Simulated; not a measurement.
# Molecular dynamics of Li₃Si₄O₁₀, charge -1

Input file:

```yaml
accuracy: low
crystal:
  lattice:
    - [2.924332, -7.379866, 0.0]
    - [2.924332, 7.379866, 0.0]
    - [0.0, 0.0, 4.817173]
  atoms:
    - { symbol: Li, position: [0.23629175, 0.16748392, 0.16871032] }
    - { symbol: Li, position: [0.77270516, 0.89115213, 0.02927631] }
    - { symbol: Li, position: [0.87283944, 0.78579556, 0.61604609] }
    - { symbol: Si, position: [0.1614602, 0.48347167, 0.13616741] }
    - { symbol: Si, position: [0.80479336, 0.51568127, 0.07377606] }
    - { symbol: Si, position: [0.49335437, 0.77504962, 0.59215564] }
    - { symbol: Si, position: [0.52627847, 0.19499568, 0.55551045] }
    - { symbol: O, position: [0.72557117, 0.85999788, 0.45406163] }
    - { symbol: O, position: [0.9128074, 0.7772761, 1.00822306] }
    - { symbol: O, position: [0.58477444, 0.04382805, 0.59175489] }
    - { symbol: O, position: [0.26038964, 0.08173198, 0.47017645] }
    - { symbol: O, position: [0.00263818, 0.5073736, -0.02830474] }
    - { symbol: O, position: [0.54358506, 0.26903509, 0.92961839] }
    - { symbol: O, position: [0.23219142, 0.63267659, 0.42622907] }
    - { symbol: O, position: [0.78717114, 0.46701216, 0.41772903] }
    - { symbol: O, position: [0.4136791, 0.66096281, 0.91230406] }
    - { symbol: O, position: [0.0723857, 0.23121634, 1.13024692] }
total_charge: -1
basis:
  ecutwfc: 420.0
kpoints:
  mp_grid: { grid: [2, 2, 2] }
hamiltonian:
  xc: pbe
scf:
  occupations: { method: fermi_dirac, width: 0.05 }
  lower_state_search: "off"
  max_iter: 73
md:
  timestep: 6.0
  n_steps: 200
  ensemble: nve
  temperature: 1950.0
  initial_velocities: maxwell_boltzmann
  seed: 649827
```

Run as:

```bash
$ dft run input.yaml --threads 1 --pin off --max-ram 3072MiB --backend cpu --events-out ev --progress --plain --runs-dir out
```

It goes on from the last frame of an earlier run, with new velocities.

Output, in part (step lines):

```
md step     0: t =     0.00 fs  T =  1950.0 K  F+E_penalty+E_count = -8843.79475522 eV  E_kin = 4.032912 eV  conserved = -8839.76184325 eV  (10 SCF iters)
md step     1: t =     6.00 fs  T =  1496.8 K  F+E_penalty+E_count = -8842.51507120 eV  E_kin = 3.095576 eV  conserved = -8839.41949472 eV  (11 SCF iters)
md step     2: t =    12.00 fs  T =  1507.5 K  F+E_penalty+E_count = -8842.73374157 eV  E_kin = 3.117700 eV  conserved = -8839.61604131 eV  (11 SCF iters)
md step     3: t =    18.00 fs  T =  1662.3 K  F+E_penalty+E_count = -8843.01577493 eV  E_kin = 3.437832 eV  conserved = -8839.57794339 eV  (10 SCF iters)
md step     4: t =    24.00 fs  T =  1534.2 K  F+E_penalty+E_count = -8842.84928435 eV  E_kin = 3.172942 eV  conserved = -8839.67634198 eV  (11 SCF iters)
md step     5: t =    30.00 fs  T =  1512.4 K  F+E_penalty+E_count = -8842.61513453 eV  E_kin = 3.127911 eV  conserved = -8839.48722375 eV  (11 SCF iters)
md step     6: t =    36.00 fs  T =  1931.5 K  F+E_penalty+E_count = -8843.72990572 eV  E_kin = 3.994588 eV  conserved = -8839.73531753 eV  (11 SCF iters)
md step     7: t =    42.00 fs  T =  1704.0 K  F+E_penalty+E_count = -8842.97620987 eV  E_kin = 3.524182 eV  conserved = -8839.45202816 eV  (11 SCF iters)
[... lines left out ...]
md step   195: t =  1170.00 fs  T = 781183007.1 K  F+E_penalty+E_count = -8782.20464906 eV  E_kin = 1615611.434640 eV  conserved = 1606829.22999125 eV  (25 SCF iters)
md step   196: t =  1176.00 fs  T = 778382318.9 K  F+E_penalty+E_count = -8615.70099969 eV  E_kin = 1609819.163425 eV  conserved = 1601203.46242531 eV  (18 SCF iters)
md step   197: t =  1182.00 fs  T = 850984870.0 K  F+E_penalty+E_count = -8185.52938238 eV  E_kin = 1759972.854273 eV  conserved = 1751787.32489091 eV  (18 SCF iters)
```

The steps, from the saved trajectory:

| time (fs) | T (K) | potential energy less start (eV) | conserved less start (meV/atom) |
| --- | --- | --- | --- |
| 0.0 | 1950 | 0.000 | 0.00 |
| 36.0 | 1931 | 0.065 | 1.56 |
| 72.0 | 1492 | 1.221 | 16.10 |
| 108.0 | 1761 | 0.466 | 4.41 |
| 144.0 | 1158 | 2.153 | 30.32 |
| 180.0 | 1449 | 1.536 | 29.38 |
| 216.0 | 1293 | 2.009 | 38.30 |
| 252.0 | 1992 | 0.135 | 13.07 |
| 288.0 | 1334 | 1.835 | 32.94 |
| 324.0 | 1826 | 1.148 | 52.46 |
| 360.0 | 1836 | 1.141 | 53.25 |
| 396.0 | 1533 | 2.503 | 96.47 |
| 432.0 | 1955 | 1.640 | 97.09 |
| 468.0 | 1816 | 1.903 | 95.69 |
| 504.0 | 1964 | 1.406 | 84.35 |
| 540.0 | 2074 | 1.004 | 74.12 |
| 576.0 | 1896 | 1.651 | 90.59 |
| 612.0 | 1662 | 2.326 | 101.76 |
| 648.0 | 2002 | 2.028 | 125.65 |
| 684.0 | 1861 | 2.861 | 157.46 |
| 720.0 | 2415 | 2.636 | 211.68 |
| 756.0 | 2901 | 5.361 | 431.11 |
| 792.0 | 4704 | 10.465 | 950.57 |
| 828.0 | 10275 | 24.206 | 2436.73 |
| 864.0 | 12967 | 30.320 | 3123.86 |
| 900.0 | 9570 | 41.887 | 3390.98 |
| 936.0 | 14946 | 34.552 | 3613.52 |
| 972.0 | 21856 | 45.656 | 5107.36 |
| 1008.0 | 3870986 | 164.232 | 480354.00 |
| 1044.0 | 26885441 | 276.685 | 3286826.25 |
| 1080.0 | 310550846 | 84.775 | 37785269.13 |
| 1116.0 | 354594295 | 266.404 | 43154123.58 |
| 1152.0 | 569604972 | 1096.449 | 69360389.73 |

The calculation hadn't finished when its time ran out. The conserved energy changed by up to 1e+08 meV per atom, so the integration failed: the time step of 6 fs is too long for the fastest motions that this run met, and the later frames carry no physical meaning.

Mean squared displacements from the first frame to the last, about the centre of mass: Li 677107.04 Å², Si 196276.15 Å², O 1403962.35 Å².

Last frame:

```xyz
17
Lattice="2.9243 -7.3799 0.0000 2.9243 7.3799 0.0000 0.0000 0.0000 4.8172" Properties=species:S:1:pos:R:3
Li 394.375 -563.314 863.209
Li -272.155 73.625 330.083
Li 775.281 -177.937 21.641
Si 140.370 84.610 8.194
Si 101.993 78.706 147.452
Si -60.071 536.738 602.198
Si 240.324 101.364 70.791
O -174.598 -3.969 252.624
O -208.824 -151.337 -704.627
O -340.253 182.302 -25.399
O -2520.693 -494.108 -559.191
O -156.606 337.911 -277.988
O 323.790 -37.083 -260.466
O 646.266 184.541 361.005
O -598.875 -100.829 -151.007
O 1903.911 36.859 -236.660
O 46.239 -1071.879 -336.319
```

The run took 46 min on 1 thread of AMD EPYC 9R14 (Zen 4), on a shared host, peak memory 0.64 GiB.
